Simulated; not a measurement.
**InSb3: what changed settings do**

Aim: change settings of a sound input for InSb3 at random, sound and unsound, see how each run ends, and step back from each failure until it runs.

Method: DFT PBE, scalar-relativistic, plane waves, PAW for the reference; the trials change it, as their inputs show.

6 further runs of the same task are left out: 2 for a known fault of the program, 4 set aside as unsound or not needed.

## (1) Starting point

Symmetry: Fm-3m, No. 225, cubic system. The conventional cell has a = 7.589 Å, b = 7.589 Å, c = 7.589 Å, α = 90.00°, β = 90.00°, γ = 90.00°. In (site symmetry m-3m) has 8 Sb at 3.29 Å as nearest neighbours. Sb (site symmetry -43m) has 4 In at 3.29 Å and 4 Sb at 3.29 Å as nearest neighbours. Sb (site symmetry m-3m) has 8 Sb at 3.29 Å as nearest neighbours.

Structure file:

```
In Sb
1.0
     0.00000    3.79455    3.79455
     3.79455    0.00000    3.79455
     3.79455    3.79455    0.00000
In Sb
1 3
Direct
  0.00000 0.00000 0.00000
  0.25000 0.25000 0.25000
  0.75000 0.75000 0.75000
  0.50000 0.50000 0.50000
```

Source of the structure: the Materials Project (structure only). It is taken as it stands there.

## (2) The reference input

Input file input.yaml:

```yaml
crystal:
  lattice:
    - [0.0, 3.794555, 3.794555]
    - [3.794555, 0.0, 3.794555]
    - [3.794555, 3.794555, 0.0]
  atoms:
    - { symbol: In, position: [0.0, 0.0, 0.0] }
    - { symbol: Sb, position: [0.25, 0.25, 0.25] }
    - { symbol: Sb, position: [0.75, 0.75, 0.75] }
    - { symbol: Sb, position: [0.5, 0.5, 0.5] }
basis:
  ecutwfc: 420
kpoints:
  mp_grid: { grid: [4, 4, 4] }
hamiltonian:
  xc: pbe
scf:
  occupations: { method: gaussian, width: 0.1 }
output:
  forces: true
  stress: true
  eigenvalues: true
```

Its results, from an earlier run: -6262.5971 eV/atom at zero smearing, pressure -1.29 GPa, largest force 0.000 eV/Å, no gap on the mesh, in 7 SCF cycles and 3.3 s.

The inputs are trials, many of them unsound on purpose. Their numbers show the effect of the settings and aren't properties of the material. Energies are extrapolated to zero smearing. Many trials also carry a cap on SCF cycles, which stays when other changes are undone.

## (3) Trial 1

input.yaml, as its differences from that of step 2:

```diff
@@ -14,2 +14,3 @@
   mp_grid: { grid: [4, 4, 4] }
+  band_path: { path: [[0, 0, 0], [0.5, 0, 0], [0.5, 0.5, 0.5]], npoints: 8 }
 hamiltonian:
@@ -17,3 +18,3 @@
 scf:
-  occupations: { method: gaussian, width: 0.1 }
+  occupations: { method: fermi_dirac, width: 0.011 }
 output:
```

The run is started by

```
$ dft run input.yaml --threads 1 --pin off --max-ram 1331MiB --backend cpu --events-out ev --progress --plain --runs-dir out
```

Log (excerpt; [...] marks lines left out):

```text
Warning: RAYON_NUM_THREADS=1 ignored (pool sized by the plan → 1); use --threads N
[...]
Pseudopotentials: kind: paw
Pseudopotential: In, paw, valence charge 13, recommended cutoff 420 eV (normal), In.paw
Pseudopotential: Sb, paw, valence charge 15, recommended cutoff 420 eV (normal), Sb.paw
Functional definition: PBE
[...]
Crystal: 4 atoms, lattice volume = 109.273 Å³
Basis set: ecut = 420 eV, 2109 PW (Γ), exchange–correlation on 72×72×72 points (8 copies of the dense FFT grid, shifted against one another)
Bands: 35, of which v1, the nominal top of the filled ones, is band 29 counted from 1 (28 counted from 0)
Symmetry: 48 space group operations
Space group: Fm-3m (ITA 225), of the structure as read, at distance tolerance 4.8e-5 Å
k-points: 8 of 64
[...]
SCF iter   1: F=—  HF=-25050.387319 eV  |F-HF|=—  |Δ(HF+E_count)|=         —  Δρ=2.79e-3  dr2=8.82e-3  ethr=1.77e-3  ⟨swp⟩=10.0  Hψ=1267  notcnv=0
[...]
SCF iter   7: F=-25050.382913 eV  HF=-25050.382913 eV  |F-HF|=4.95e-8  |Δ(HF+E_count)|=   2.86e-7  Δρ=8.23e-6  dr2=4.14e-8  ethr=1.72e-10  ⟨swp⟩=8.2  Hψ=1158  notcnv=0
[...]
NSCF: frozen V_eff on 17 k-points
SCF converged after 7 iterations
Free energy (F): -25050.382913 eV
[...]
E sigma→0 (E₀):  -25050.379213 eV
Entropy (-TS):   -0.007401 eV (-1.850 meV/atom)
Fermi energy:    10.933236 eV
[...]
--- Forces (eV/Å), atoms counted from 1 ---
  atom   1  In    -0.00000000     0.00000000     0.00000000
  atom   2  Sb     0.00000000    -0.00000000     0.00000000
  atom   3  Sb    -0.00000000    -0.00000000     0.00000000
  atom   4  Sb     0.00000000    -0.00000000    -0.00000000
[...]
--- Stress (GPa, compression-positive) ---
       -1.482702       0.000000      -0.000000
        0.000000      -1.482702      -0.000000
        0.000000       0.000000      -1.482702
  P = ⅓ Tr σ = -1.4827 GPa (-14.827 kbar)
--- Band table (eV; the first three rows and the last of 8) ---
[...]
```

Run time: 5.3 s. Hardware: 1 thread of an Arm CPU, shared host; peak memory 0.34 GiB.

The run converges in 7 SCF iterations on 8 irreducible k-points: energy 2.32 meV per atom above the reference, pressure -1.48 GPa, no gap on the mesh.

## (4) Trial 2

input.yaml, as its differences from that of step 2:

```diff
@@ -9,3 +9,3 @@
     - { symbol: Sb, position: [0.75, 0.75, 0.75] }
-    - { symbol: Sb, position: [0.5, 0.5, 0.5] }
+total_charge: 0.5
 basis:
@@ -13,3 +13,3 @@
 kpoints:
-  mp_grid: { grid: [4, 4, 4] }
+  mp_grid: { kspacing: 0.67 }
 hamiltonian:
@@ -17,3 +17,3 @@
 scf:
-  occupations: { method: gaussian, width: 0.1 }
+  occupations: { method: methfessel_paxton, width: 0.018 }
 output:
```

The run is started by

```
$ dft run input.yaml --threads 1 --pin off --max-ram 1331MiB --backend cpu --events-out ev --progress --plain --runs-dir out
```

Log (excerpt; [...] marks lines left out):

```text
[...]
SCF converged after 11 iterations
Stability not checked: this state was not tested for a lower state beside it, because cold or Methfessel-Paxton smearing, or corrected tetrahedra, fill the levels in a way that the test cannot read (fill_not_monotonic; see scf.lower_state_search)
Free energy (F): -18569.161401 eV
[...]
E sigma→0 (E₀):  -18569.160964 eV
Entropy (-TS):   -0.001750 eV (-0.583 meV/atom)
Fermi energy:    6.635621 eV
[...]
--- Forces (eV/Å), atoms counted from 1 ---
  atom   1  In    -0.00000000     0.00000000    -0.00000000
  atom   2  Sb    -0.00000000     0.00000000     0.00000000
  atom   3  Sb    -0.00000000     0.00000000    -0.00000000
[...]
--- Stress (GPa, compression-positive) ---
       -4.607912       0.000000      -0.000000
       -0.000000      -4.607912      -0.000000
        0.000000      -0.000000      -4.607912
  P = ⅓ Tr σ = -4.6079 GPa (-46.079 kbar)
--- Band table (eV) ---
  k-point 0: bands = ["-22.1908", "-22.1908", "-22.1859", "-22.1859", "-22.1859", "-22.1767", "-22.1767", "-22.1767", "-22.1628", "-22.1628", "-7.6024", "-7.6024", "-7.6024", "-7.5673", "-7.5673", "-3.5576", "-0.4807", "4.8715", "5.3792", "5.3792", "5.3792", "6.7907", "6.7907", "6.7907", [...]
[...]
```

Wall time 2.4 s (1 thread of an Arm CPU, shared host); peak memory 0.32 GiB.

The run converges in 11 SCF iterations on 4 irreducible k-points: pressure -4.61 GPa (with the neutralising background of the charged cell), no gap on the mesh.

## (5) Trial 3

input.yaml, as its differences from that of step 2:

```diff
@@ -11,7 +11,8 @@
 basis:
-  ecutwfc: 420
+  ecutwfc: 530
 kpoints:
-  mp_grid: { grid: [4, 4, 4] }
+  mp_grid: { grid: [1, 1, 1] }
 hamiltonian:
-  xc: pbe
+  xc: pbesol
+  dispersion: none
 scf:
```

The run is started by

```
$ dft run input.yaml --threads 1 --pin off --max-ram 1331MiB --backend cpu --events-out ev --progress --plain --runs-dir out
```

Log (excerpt; [...] marks lines left out):

```text
[...]
SCF converged after 10 iterations
Free energy (F): -24741.518310 eV
[...]
E sigma→0 (E₀):  -24741.441179 eV
Entropy (-TS):   -0.154262 eV (-38.566 meV/atom)
Fermi energy:    8.861538 eV
[...]
--- Forces (eV/Å), atoms counted from 1 ---
  atom   1  In    -0.00000000     0.00000000    -0.00000000
  atom   2  Sb    -0.00000000    -0.00000000    -0.00000000
  atom   3  Sb     0.00000000    -0.00000000     0.00000000
  atom   4  Sb     0.00000000     0.00000000    -0.00000000
[...]
--- Stress (GPa, compression-positive) ---
       17.569120      -0.000000      -0.000000
       -0.000000      17.569120      -0.000000
        0.000000      -0.000000      17.569120
  P = ⅓ Tr σ = 17.5691 GPa (175.691 kbar)
--- Band table (eV) ---
[...]
```

Wall time 1.5 s (1 thread of an Arm CPU, shared host); peak memory 0.33 GiB.

The run converges in 10 SCF iterations on 1 irreducible k-points: pressure 17.57 GPa, no gap on the mesh.

## (6) Trial 4

input.yaml, as its differences from that of step 2:

```diff
@@ -13,3 +13,3 @@
 kpoints:
-  mp_grid: { grid: [4, 4, 4] }
+  mp_grid: { grid: [2, 2, 2] }
 hamiltonian:
@@ -18,2 +18,4 @@
   occupations: { method: gaussian, width: 0.1 }
+  max_iter: 30
+  convergence: { dr2_threshold: "1e-5 eV" }
 output:
@@ -22 +24,2 @@
   eigenvalues: true
+accuracy: high
```

The run is started by

```
$ dft run input.yaml --threads 1 --pin off --max-ram 1331MiB --backend cpu --events-out ev --progress --plain --runs-dir out
```

Log (excerpt; [...] marks lines left out):

```text
Warning: scf.convergence.dr2_threshold = 1e-5 eV is looser than this run's default, which is 1e-7 eV or tighter. The error in the forces grows as the threshold's square root, so leave the key out unless less accurate forces are enough
Warning: output.stress: scf.convergence.dr2_threshold = 1e-5 eV is looser than the 4e-10 eV advised for a printed stress (1e-10 eV for each atom of the cell: 4). What an SCF threshold leaves in a stress goes as its square root, and in the free energy as the threshold itself, and one [...]
Warning: RAYON_NUM_THREADS=1 ignored (pool sized by the plan → 1); use --threads N
[...]
Pseudopotentials: kind: paw
Pseudopotential: In, paw, valence charge 13, recommended cutoff 420 eV (normal), In.paw
Pseudopotential: Sb, paw, valence charge 15, recommended cutoff 420 eV (normal), Sb.paw
Functional definition: PBE
[...]
Crystal: 4 atoms, lattice volume = 109.273 Å³
Basis set: ecut = 420 eV, 2109 PW (Γ), exchange–correlation on 90×90×90 points (8 copies of the dense FFT grid, shifted against one another)
Bands: 35, of which v1, the nominal top of the filled ones, is band 29 counted from 1 (28 counted from 0)
Symmetry: 48 space group operations
Space group: Fm-3m (ITA 225), of the structure as read, at distance tolerance 4.8e-5 Å
k-points: 3 of 8
[...]
SCF iter   1: F=—  HF=-25050.788480 eV  |F-HF|=—  |Δ(HF+E_count)|=         —  Δρ=5.03e-3  dr2=8.21e-2  ethr=1.77e-3  ⟨swp⟩=7.0  Hψ=422  notcnv=0
[...]
SCF iter   6: F=-25050.755406 eV  HF=-25050.755406 eV  |F-HF|=1.49e-7  |Δ(HF+E_count)|=   1.33e-6  Δρ=1.09e-5  dr2=1.90e-7  ethr=5.86e-9  ⟨swp⟩=6.0  Hψ=412  notcnv=0
[...]
SCF converged after 6 iterations
Free energy (F): -25050.755406 eV
[...]
E sigma→0 (E₀):  -25050.745764 eV
Entropy (-TS):   -0.019283 eV (-4.821 meV/atom)
Fermi energy:    11.248524 eV
[...]
--- Forces (eV/Å), atoms counted from 1 ---
  atom   1  In    -0.00000000    -0.00000000    -0.00000000
  atom   2  Sb     0.00000000     0.00000000     0.00000000
  atom   3  Sb    -0.00000000     0.00000000     0.00000000
  atom   4  Sb     0.00000000    -0.00000000    -0.00000000
[...]
--- Stress (GPa, compression-positive) ---
        1.215116       0.000000       0.000000
        0.000000       1.215116       0.000000
       -0.000000       0.000000       1.215116
  P = ⅓ Tr σ = 1.2151 GPa (12.151 kbar)
--- Band table (eV) ---
[...]
```

Run time: 2.2 s. Hardware: 1 thread of an Arm CPU, shared host; peak memory 0.35 GiB.

The run converges in 6 SCF iterations on 3 irreducible k-points: energy 89.3 meV per atom below the reference, pressure 1.22 GPa, no gap on the mesh. It warns that the SCF threshold is loose for the forces; that the typed SCF threshold is loose for the stress.

[end of part 1 of 2]
